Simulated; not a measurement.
VRu:

```
CELL_PARAMETERS angstrom
2.99000 0.00000 0.00000
0.00000 2.99000 0.00000
0.00000 0.00000 2.99000
ATOMIC_POSITIONS crystal
Ru 0.00000 0.00000 0.00000
V 0.50000 0.50000 0.50000
```

```yaml
Program: an electronic-structure code
Task: relaxation of cell and atoms
Functional: PBE
Potentials_or_basis: built-in PAW
Cutoff: "420 eV (not typed: the program's choice for these potentials)"
k_mesh: 7 × 7 × 7
Occupations: fermi-dirac, width 0.05 eV
Spin: collinear spin, ferromagnetic start
Starting_moments: "[1.0, 2.0] μB"
Hubbard_terms: Ru d U = 2 eV, V d U = 2 eV
```

At the start: volume 13.37 Å³/atom.

**Question.** How do energy, volume and symmetry change on relaxing?

**Answer.** It ends after 6 steps and the volume is 14.15 Å³/atom (+5.8 %); space group Pm-3m (No. 221, to 0.05 Å); moment 1.05 μB per cell.

The path:
| step | energy change (eV) | largest force (eV/Å) | volume (Å³) |
| --- | --- | --- | --- |
| 1 | 0.0000 | 0.0000 | 26.73 |
| 2 | -0.0520 | 0.0000 | 28.72 |
| 3 | -0.0554 | 0.0000 | 28.37 |
| 4 | -0.0556 | 0.0000 | 28.29 |
| 5 | -0.0565 | 0.0000 | 28.29 |
| 6 | -0.0565 | 0.0000 | 28.29 |

Final structure:
```
Ru V
1.0
     3.04714    0.00000    0.00000
     0.00000    3.04714    0.00000
     0.00000    0.00000    3.04714
Ru V
1 1
Direct
  0.00000 0.00000 0.00000
  0.50000 0.50000 0.50000
```

Caveat: the magnetic or orbital state may not be the lowest; the plane-wave basis is chosen anew once the cell has moved, so the energies of steps on either side of that aren't comparable; the U is typed as a test and isn't derived for this compound; the starting moments weren't kept.

Cost: the PBE+U cell relaxation behind this (2 atoms in its input) took 12 s of wall time on 2 threads of Arm Neoverse V1, with a peak memory of 0.36 GiB. The command was `dft run input.yaml --threads 2 --pin off --max-ram 5632MiB --backend cpu --events-out ev --progress --plain --runs-dir out`. The host was shared, and the program was a development build.
